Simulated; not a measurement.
# ClFHO2Ta: one molecule under many settings, part 2 of 2

Gaussian basis; the settings change from run to run. The steps go on from the part before.

## 6. B97/def2-mTZVPP

Options: unrestricted orbitals, coordinates scaled by 1.25, high accuracy, the search for lower states set to off.

in.yaml reads:

```yaml
crystal:
  periodic: [false, false, false]
  atoms:
    - {symbol: O, position_ang: [-2.291683, -0.476946, 0.836430]}
    - {symbol: Ta, position_ang: [-0.498146, 0.007791, -0.217361]}
    - {symbol: O, position_ang: [1.268605, -0.661620, 1.200923]}
    - {symbol: F, position_ang: [-0.465966, -1.184712, -2.231365]}
    - {symbol: Cl, position_ang: [-0.418795, 2.839133, -0.719202]}
    - {symbol: H, position_ang: [2.458610, -0.603648, 1.072826]}
basis:
  gaussian: {orbitals: def2-mTZVPP}
magnetization: {spin_polarized: true, initial_magnetization: 0}
hamiltonian: {xc: {name: B97}}
accuracy: high
scf: {lower_state_search: off}
```

Started as:

```bash
dft run in.yaml --threads 4 --pin off --events-out ev --progress --plain --max-ram 10444MiB
```

What it wrote:

```text
Functional definition: B97
  name "B97"
  cite "Becke, J. Chem. Phys. 107, 8554 (1997) doi:10.1063/1.475007"
  parameter cx = 0.1943
  parameter cx0 = 0.8094
  parameter cx1 = 0.5073
  parameter cx2 = 0.7481
  parameter css0 = 0.1737
  parameter css1 = 2.3487
  parameter css2 = -2.4868
  parameter cos0 = 0.9454
  parameter cos1 = 0.7471
  parameter cos2 = -4.5961
  exchange = spin_sum(e_x_unif_s*poly(b97_u_x, cx0, cx1, cx2)) + cx*exact_x
  correlation = spin_sum(e_c_pw_same_spin*poly(b97_u_same, css0, css1, css2))
      + integral(e_c_pw_opposite_spin*poly(b97_u_opposite, cos0, cos1, cos2))
these checks for a lower state are left out or cut short: stability, starts, cluster_reference, orbital_swaps, neighbouring_geometries, increment
2670 factors; integrals over basis functions are off by at most 1.2e-7 eV
mean field evaluation 1: about -20867.1021 eV, gradient 8.2e1 eV
mean field evaluation 2: about -20306.3207 eV, gradient 3.0e2 eV
mean field evaluation 4: about -20836.0086 eV, gradient 1.2e2 eV
mean field evaluation 8: about -20899.0855 eV, gradient 1.7e0 eV
mean field evaluation 16: about -20899.2231 eV, gradient 1.1e-7 eV
mean field -20899.22306012 eV, -768.0322814571 hartree, gradient 1.8e-8 eV, S^2 0.000000; 0 other end points of the search recorded, 0 dependent functions left out
reference -20899.22306226 eV, -768.0322815358 hartree; 28, 28 occupied and 112, 112 virtual orbitals, 2670 factors
Total energy: -20899.22306226 eV, -768.0322815358 hartree
Checks for a lower state left out: stability, starts, cluster_reference, orbital_swaps, neighbouring_geometries, increment
```

Run time: 9.5 s. Hardware: 4 threads of Intel Xeon Platinum 8488C, shared host; peak memory 0.7 GiB.

⟨S²⟩ 0.000.

## 7. B97M-V/def2-TZVPP

This run has charge +1, multiplicity 2, restricted open-shell orbitals, finite nuclei.

in.yaml reads:

```yaml
crystal:
  periodic: [false, false, false]
  atoms:
    - {symbol: O, position_ang: [-1.833346, -0.381557, 0.669144]}
    - {symbol: Ta, position_ang: [-0.398517, 0.006233, -0.173889]}
    - {symbol: O, position_ang: [1.014884, -0.529296, 0.960738]}
    - {symbol: F, position_ang: [-0.372773, -0.947769, -1.785092]}
    - {symbol: Cl, position_ang: [-0.335036, 2.271306, -0.575362]}
    - {symbol: H, position_ang: [1.966888, -0.482918, 0.858261]}
basis:
  gaussian: {orbitals: def2-TZVPP, nuclear_model: gaussian}
total_charge: 1
magnetization: {spin_polarized: false, initial_magnetization: 1}
hamiltonian: {xc: {name: B97M-V}}
output: {forces: true}
```

The command is unchanged.

What it wrote:

```text
Functional definition: B97M-V
  name "B97M-V"
  cite "Mardirossian & Head-Gordon, J. Chem. Phys. 142, 074111 (2015) doi:10.1063/1.4907719"
  cite "Becke, J. Chem. Phys. 107, 8554 (1997) doi:10.1063/1.475007"
  cite "Vydrov & Van Voorhis, J. Chem. Phys. 133, 244103 (2010) doi:10.1063/1.3521275"
  # Of w^i u^j: cxij and so on, Table III.
  parameter cx00 = 1.000
  parameter cx01 = 1.308
  parameter cx02 = 1.901
  parameter cx10 = 0.416
  parameter cx11 = 3.070
  parameter css00 = 1.000
  parameter css02 = -1.855
  parameter css10 = -5.668
  parameter css32 = -20.497
  parameter css42 = -20.364
  parameter cos00 = 1.000
  parameter cos01 = 1.573
  parameter cos03 = -6.298
  parameter cos10 = 2.535
  parameter cos32 = -6.427
  parameter b = 6.0
  parameter c = 0.01
  gx(w, u) = cx00 + cx01*u + cx02*u^2 + (cx10 + cx11*u)*w
  gss(w, u) = css00 + css02*u^2 + css10*w + (css32*w^3 + css42*w^4)*u^2
  gos(w, u) = cos00 + cos01*u + cos03*u^3 + cos10*w + cos32*w^3*u^2
  exchange = spin_sum(e_x_unif_s*gx(b97_w, b97_u_x))
  correlation = spin_sum(e_c_pw_mod_same_spin*gss(b97_w, b97_u_same))
      + integral(e_c_pw_mod_opposite_spin*gos(b97_w_opposite, b97_u_opposite)) + vv10(b, c)
1148 factors; their error is unknown
mean field evaluation 1: about -20864.8254 eV, gradient 1.3e2 eV
mean field evaluation 2: about -20478.6359 eV, gradient 3.7e2 eV
mean field evaluation 4: about -20875.5932 eV, gradient 9.4e1 eV
mean field evaluation 8: about -20894.8975 eV, gradient 1.9e1 eV
mean field evaluation 16: about -20895.7035 eV, gradient 3.9e0 eV
mean field evaluation 32: about -20895.7815 eV, gradient 8.2e-6 eV
mean field evaluation 64: about -20895.7728 eV, gradient 1.5e0 eV
mean field evaluation 96: about -20846.7140 eV, gradient 9.6e1 eV
mean field evaluation 128: about -20895.1290 eV, gradient 6.6e0 eV
mean field -20895.94617116 eV, -767.9118580091 hartree, gradient 1.6e-6 eV, S^2 0.750000; 18 other end points of the search recorded, 0 dependent functions left out
the calculation of the forces begins
reference -20895.94623173 eV, -767.9118602349 hartree; 28, 27 occupied and 177, 178 virtual orbitals, 1148 factors
Total energy: -20895.94623173 eV, -767.9118602349 hartree
Atom 0 at    -1.833346    -0.381557     0.669144 Å, force    -3.741265    -0.881209     2.258903 eV/Å
Atom 1 at    -0.398517     0.006233    -0.173889 Å, force     4.538933     0.281474    -2.951288 eV/Å
Atom 2 at     1.014884    -0.529296     0.960738 Å, force    -0.936702     0.390966    -0.798130 eV/Å
Atom 3 at    -0.372773    -0.947769    -1.785092 Å, force    -0.044486     0.702892     1.138487 eV/Å
Atom 4 at    -0.335036     2.271306    -0.575362 Å, force    -0.191732    -0.308778     0.075428 eV/Å
Atom 5 at     1.966888    -0.482918     0.858261 Å, force     0.375253    -0.185345     0.276600 eV/Å
Dipole moment:     0.582031     0.260236     0.163885 e Å
```

Run time: 41 s. Hardware: 4 threads of Intel Xeon Platinum 8488C, shared host; peak memory 0.89 GiB.

Largest force 5.421 eV/Å.

## 8. PBE/def2-SVPD

Options: charge +1, multiplicity 2, D4 dispersion, high accuracy.

Changes to in.yaml since step 7:

```diff
@@ -10,6 +10,6 @@
 basis:
-  gaussian: {orbitals: def2-TZVPP, nuclear_model: gaussian}
+  gaussian: {orbitals: def2-SVPD}
 total_charge: 1
-magnetization: {spin_polarized: false, initial_magnetization: 1}
-hamiltonian: {xc: {name: B97M-V}}
-output: {forces: true}
+magnetization: {spin_polarized: true, initial_magnetization: 1}
+hamiltonian: {xc: {name: PBE}, dispersion: d4}
+accuracy: high
```

Same command.

What it wrote:

```text
Functional definition: PBE
  name "PBE"
  cite "Perdew, Burke & Ernzerhof, Phys. Rev. Lett. 77, 3865 (1996) doi:10.1103/PhysRevLett.77.3865"
  parent pbe
  parameter kappa = 0.804
  parameter beta = 0.06672455060314922
  exchange = pbe_x(kappa = kappa, mu = beta*pi^2/3)
  correlation = pbe_c(beta = beta)
2705 factors; integrals over basis functions are off by at most 3.4e-9 eV
mean field evaluation 1: about -20842.9681 eV, gradient 9.6e1 eV
mean field evaluation 2: about -20370.2002 eV, gradient 2.9e2 eV
mean field evaluation 4: about -20861.2074 eV, gradient 5.9e1 eV
mean field evaluation 8: about -20876.4097 eV, gradient 1.5e1 eV
mean field evaluation 16: about -20878.1720 eV, gradient 1.3e-2 eV
mean field evaluation 32: about -20878.1720 eV, gradient 1.2e-7 eV
mean field evaluation 64: about -20878.0431 eV, gradient 2.2e-1 eV
mean field -20878.17196920 eV, -767.2586681350 hartree, gradient 4.7e-8 eV, S^2 0.757050; 10 other end points of the search recorded, 0 dependent functions left out
reference -20878.17197386 eV, -767.2586683062 hartree; 28, 27 occupied and 111, 112 virtual orbitals, 2705 factors
Total energy: -20878.30096092 eV, -767.2634084931 hartree
```

Run time: 12 s. Hardware: 4 threads of Intel Xeon Platinum 8488C, shared host; peak memory 0.68 GiB.

⟨S²⟩ 0.757.

## 9. r2SCANh/def2-mTZVP

Set apart from the defaults: a point charge of -1.00 e beside it, the search for lower states set to off.

Changes to in.yaml since step 8:

```diff
@@ -10,6 +10,4 @@
 basis:
-  gaussian: {orbitals: def2-SVPD}
-total_charge: 1
-magnetization: {spin_polarized: true, initial_magnetization: 1}
-hamiltonian: {xc: {name: PBE}, dispersion: d4}
-accuracy: high
+  gaussian: {orbitals: def2-mTZVP, point_charges: [{charge: -1.00, position_ang: [4.549, -0.635, 0.287]}]}
+hamiltonian: {xc: {name: r2SCANh}}
+scf: {lower_state_search: off}
```

Launched as before.

What it wrote:

```text
Functional definition: r2SCANh
  name "r2SCANh"
  cite "Bursch, Neugebauer, Ehlert & Grimme, J. Chem. Phys. 156, 134105 (2022) doi:10.1063/5.0086040"
  cite "Furness, Kaplan, Ning, Perdew & Sun, J. Phys. Chem. Lett. 11, 8208 (2020) doi:10.1021/acs.jpclett.0c02405"
  cite "Furness, Kaplan, Ning, Perdew & Sun, J. Phys. Chem. Lett. 11, 9248 (2020) doi:10.1021/acs.jpclett.0c03077"
  parent r2scan
  parameter a = 0.1
  parameter k0 = 0.174
  parameter k1 = 0.065
  parameter a1 = 4.9479
  exchange = (1 - a)*r2scan_x(k0 = k0, k1 = k1, a1 = a1) + a*exact_x
  correlation = r2scan_c
these checks for a lower state are left out or cut short: stability, starts, cluster_reference, orbital_swaps, neighbouring_geometries, increment
1057 factors; their error is unknown
mean field evaluation 1: about -20892.0032 eV, gradient 9.9e1 eV
mean field evaluation 2: about -20662.4225 eV, gradient 3.2e2 eV
mean field evaluation 4: about -20906.2430 eV, gradient 3.5e1 eV
mean field evaluation 8: about -20908.1469 eV, gradient 5.9e-1 eV
mean field evaluation 16: about -20908.1791 eV, gradient 1.4e-4 eV
mean field -20908.17908700 eV, -768.3614093746 hartree, gradient 1.5e-6 eV, S^2 0.000000; 0 other end points of the search recorded, 0 dependent functions left out
reference -20908.17909658 eV, -768.3614097265 hartree; 28, 28 occupied and 100, 100 virtual orbitals, 1057 factors
Total energy: -20908.17909658 eV, -768.3614097265 hartree
Checks for a lower state left out: stability, starts, cluster_reference, orbital_swaps, neighbouring_geometries, increment
```

Wall time 1.2 s (4 threads of Intel Xeon Platinum 8488C, shared host); peak memory 0.29 GiB.

## 10. All runs side by side

```csv
level,charge,multiplicity,geometry,functions,energy (eV),time
wB97X/x2c-TZVPPall,0,3,relaxed,246,-444113.151,78 s
revPBE0/def2-TZVP,0,1,relaxed,176,-20907.311,2.4 s
r2SCANh/def2-mTZVP,-1,2,relaxed,128,-20907.120,7 s
B3LYP5/def2-TZVPD,0,1,relaxed,218,-20907.666,2.9 s
B97/def2-mTZVPP,0,1,scaled,140,-20899.223,9.5 s
B97M-V/def2-TZVPP,1,2,relaxed,205,-20895.946,41 s
PBE/def2-SVPD,1,2,relaxed,139,-20878.301,12 s
r2SCANh/def2-mTZVP,0,1,"relaxed, point charge",128,-20908.179,1.2 s
```

## 11. Results

This closing draws on all 2 parts.

| quantity | value |
| --- | --- |
| runs | 8 |
| quickest | r2SCANh/def2-mTZVP, 1.2 s |
| slowest | wB97X/x2c-TZVPPall, 78 s |
| spread of total energies, same state and geometry | 0.4 eV |
| dipole, same state and geometry | 3.54 to 3.61 D |

In words: Run time spans a factor of 65, from r2SCANh/def2-mTZVP to wB97X/x2c-TZVPPall. The jobs differ in tasks and options as well as level. At the PBE0-D4/def2-TZVP geometry and in the same state, the sound runs without point charges leave forces up to 0.78 eV/Å (B3LYP5/def2-TZVPD).
